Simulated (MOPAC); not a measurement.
# C6H6O3 (1,2,4-benzenetriol) at RM1

Wanted: a geometry optimisation of C6H6O3 (1,2,4-benzenetriol). 

Program for the calculation: MOPAC 23.2.5.

6 further runs of the same task are left out: 6 set aside as unsound or not needed.

**What was measured.**

CRC Handbook of Chemistry and Physics quotes, for the gas at 298.15 K: heat of formation -106.1 kcal/mol.

The results are compared with them further down.

## (1) The system as given

C6H6O3 has 15 atoms, charge 0, and is taken as a singlet. SMILES: `Oc1ccc(O)c(O)c1`. All atoms were displaced at random from a relaxed shape. The run starts from this shape.

Bond lengths: O1–C2 1.366 Å, C2–C3 1.387 Å, C3–C4 1.427 Å, C4–C5 1.350 Å, C5–O6 1.380 Å, C5–C7 1.428 Å, C7–O8 1.343 Å, C2–C9 1.380 Å, C7–C9 1.378 Å, O1–H10 0.963 Å, C3–H11 1.085 Å, C4–H12 1.099 Å, O6–H13 0.968 Å, O8–H14 0.950 Å, C9–H15 1.063 Å. Some angles: O1–C2–C3 121.5°, O1–C2–C9 117.5°, C3–C2–C9 121.0°, C2–C3–C4 118.4°, C3–C4–C5 120.6°, C4–C5–O6 123.4°, C4–C5–C7 120.3°, O6–C5–C7 116.4°, C5–C7–O8 119.1°, C5–C7–C9 119.1°.

## (2) A geometry optimisation at RM1

File c6h6o3.mop:

```
RM1 GNORM=0.02 CYCLES=300 DISP PRECISE GRADIENTS EF THREADS=1 AUX(PRECISION=6)
1,2,4-benzenetriol, RM1
Oc1ccc(O)c(O)c1
O      1.850581     1.399094     1.761044
C      1.020304     0.745999     0.895713
C      1.428987     0.407932    -0.385580
C      0.504682    -0.268976    -1.236593
C     -0.731387    -0.584755    -0.795528
O     -1.659958    -1.260308    -1.560158
C     -1.126533    -0.253986     0.535927
O     -2.356097    -0.595217     0.955992
C     -0.232275     0.396649     1.357392
H      2.684956     1.597465     1.322078
H      2.417701     0.688462    -0.733787
H      0.852203    -0.511385    -2.251123
H     -1.281478    -1.426769    -2.435470
H     -2.810386    -1.041382     0.251521
H     -0.551512     0.660347     2.336329
```

Launch:

```sh
$ mopac c6h6o3.mop
```

c6h6o3.out:

```text
MOPAC v23.2.5
RM1 CALCULATION RESULTS
[...]
 *  GNORM      - EXIT WHEN GRADIENT NORM DROPS BELOW 0.020
[...]
           Empirical Formula: C6 H6 O3  =    15 atoms
      MOLECULAR POINT GROUP   :   Cs
[...]
 CYCLE:     1 TIME:   0.016 TIME LEFT:  2.00D  GRAD.:   115.960 HEAT: -108.3228
[...]
 CYCLE:   111 TIME:   0.008 TIME LEFT:  2.00D  GRAD.:     0.016 HEAT: -113.3999
[...]
     SCF FIELD WAS ACHIEVED
[...]
                              SUM =       -113.39993 KCAL/MOL = FINAL HEAT OF FORMATION
          TOTAL ENERGY            =      -1785.77393 EV
          ELECTRONIC ENERGY       =      -7258.32415 EV
          CORE-CORE REPULSION     =       5472.55022 EV
          COSMO AREA              =        147.35 SQUARE ANGSTROMS
          COSMO VOLUME            =        140.04 CUBIC ANGSTROMS
          GRADIENT NORM           =          0.01644          =       0.00424 PER ATOM
          IONIZATION POTENTIAL    =          8.806652 EV
          HOMO LUMO ENERGIES (EV) =         -8.807  0.336
          NO. OF FILLED LEVELS    =         24
          MOLECULAR WEIGHT        =        126.1116         POINT GROUP:  C1
[...]
                             CARTESIAN COORDINATES
   1    O        1.790769876     1.411018735     1.759063808
   2    C        1.009497630     0.738279307     0.879391917
   3    C        1.439445473     0.392988715    -0.405927188
   4    C        0.574046223    -0.293478658    -1.244062816
   5    C       -0.705599850    -0.613064764    -0.802497115
   6    O       -1.564039643    -1.350806430    -1.565007806
   7    C       -1.122130755    -0.269060450     0.494111825
   8    O       -2.342308701    -0.559244031     0.996071348
   9    C       -0.263578966     0.415782571     1.352836941
  10    H        2.652863247     1.565789952     1.356883324
  11    H        2.442105743     0.649905475    -0.755768325
  12    H        0.892811874    -0.578435987    -2.251479946
  13    H       -1.694080060    -0.852813882    -2.380697852
[...]
              NET ATOMIC CHARGES AND DIPOLE CONTRIBUTIONS
  ATOM NO.   TYPE          CHARGE      No. of ELECS.   s-Pop       p-Pop
    1          O          -0.263510        6.2635     1.84090     4.42261
    2          C           0.167744        3.8323     1.16526     2.66699
    3          C          -0.258257        4.2583     1.17683     3.08143
    4          C          -0.030548        4.0305     1.17236     2.85818
    5          C          -0.092755        4.0928     1.16588     2.92687
    6          O          -0.276930        6.2769     1.84381     4.43312
    7          C           0.167823        3.8322     1.16263     2.66954
    8          O          -0.260392        6.2604     1.83826     4.42213
    9          C          -0.205757        4.2058     1.17082     3.03494
   10          H           0.216917        0.7831     0.78308
   11          H           0.122074        0.8779     0.87793
   12          H           0.112787        0.8872     0.88721
[...]
 DIPOLE           X         Y         Z       TOTAL
 POINT-CHG.     0.697     0.630    -1.058     1.415
 HYBRID         0.450     0.035    -1.448     1.517
 SUM            1.147     0.665    -2.506     2.835
[...]
 * JOB ENDED NORMALLY *
[...]
```

Run time: 0.87 s. Hardware: 1 thread of Arm Neoverse N1, shared host.

Step by step:

| step | energy from the first frame kept (eV) | largest force (eV/Å) |
| --- | --- | --- |
| 0 | 0.0000 | 2.9016 |
| 5 | -0.1736 | 1.1278 |
| 10 | -0.2025 | 0.2876 |
| 15 | -0.2079 | 0.2348 |
| 20 | -0.2094 | 0.0606 |
| 25 | -0.2095 | 0.0103 |
| 30 | -0.2096 | 0.0035 |
| 35 | -0.2096 | 0.0044 |
| 40 | -0.2096 | 0.0018 |
| 45 | -0.2096 | 0.0011 |
| 50 | -0.2096 | 0.0035 |
| 55 | -0.2096 | 0.0048 |
| 60 | -0.2096 | 0.0040 |
| 65 | -0.2101 | 0.0988 |
| 70 | -0.2122 | 0.1147 |
| 75 | -0.2143 | 0.0557 |
| 80 | -0.2172 | 0.0551 |
| 85 | -0.2186 | 0.0582 |
| 90 | -0.2195 | 0.0169 |
| 95 | -0.2198 | 0.0270 |
| 100 | -0.2201 | 0.0166 |
| 105 | -0.2202 | 0.0084 |
| 110 | -0.2202 | 0.0005 |

After the run. Bond lengths: O1–C2 1.355 Å, C2–C3 1.399 Å, C3–C4 1.387 Å, C4–C5 1.391 Å, C5–O6 1.365 Å, C5–C7 1.405 Å, C7–O8 1.351 Å, C2–C9 1.396 Å, C7–C9 1.394 Å, O1–H10 0.964 Å, C3–H11 1.093 Å, C4–H12 1.094 Å, O6–H13 0.964 Å, O8–H14 0.965 Å, C9–H15 1.094 Å. Some angles: O1–C2–C3 122.8°, O1–C2–C9 114.8°, C3–C2–C9 122.3°, C2–C3–C4 119.1°, C3–C4–C5 119.7°, C4–C5–O6 121.7°, C4–C5–C7 120.6°, O6–C5–C7 117.5°, C5–C7–O8 123.9°, C5–C7–C9 120.4°.

## (3) What came out

At RM1:

| quantity | value |
| --- | --- |
| total energy at the end | -65.62598 Eh |
| dipole moment | 2.84 D |
| HOMO energy | -8.81 eV |
| LUMO energy | 0.34 eV |
| HOMO–LUMO gap | 9.14 eV |
| heat of formation | -113.4 kcal/mol |

In words: At the final geometry: Bond lengths: O1–C2 1.355 Å, C2–C3 1.399 Å, C3–C4 1.387 Å, C4–C5 1.391 Å, C5–O6 1.365 Å, C5–C7 1.405 Å, C7–O8 1.351 Å, C2–C9 1.396 Å, C7–C9 1.394 Å, O1–H10 0.964 Å, C3–H11 1.093 Å, C4–H12 1.094 Å, O6–H13 0.964 Å, O8–H14 0.965 Å, C9–H15 1.094 Å. Some angles: O1–C2–C3 122.8°, O1–C2–C9 114.8°, C3–C2–C9 122.3°, C2–C3–C4 119.1°, C3–C4–C5 119.7°, C4–C5–O6 121.7°, C4–C5–C7 120.6°, O6–C5–C7 117.5°, C5–C7–O8 123.9°, C5–C7–C9 120.4°. The optimisation took 110 steps and changed the energy by -0.220 eV. The measured heat of formation at 298 K is -106.1 kcal/mol (CRC Handbook of Chemistry and Physics); the method is off by -7.3 kcal/mol.
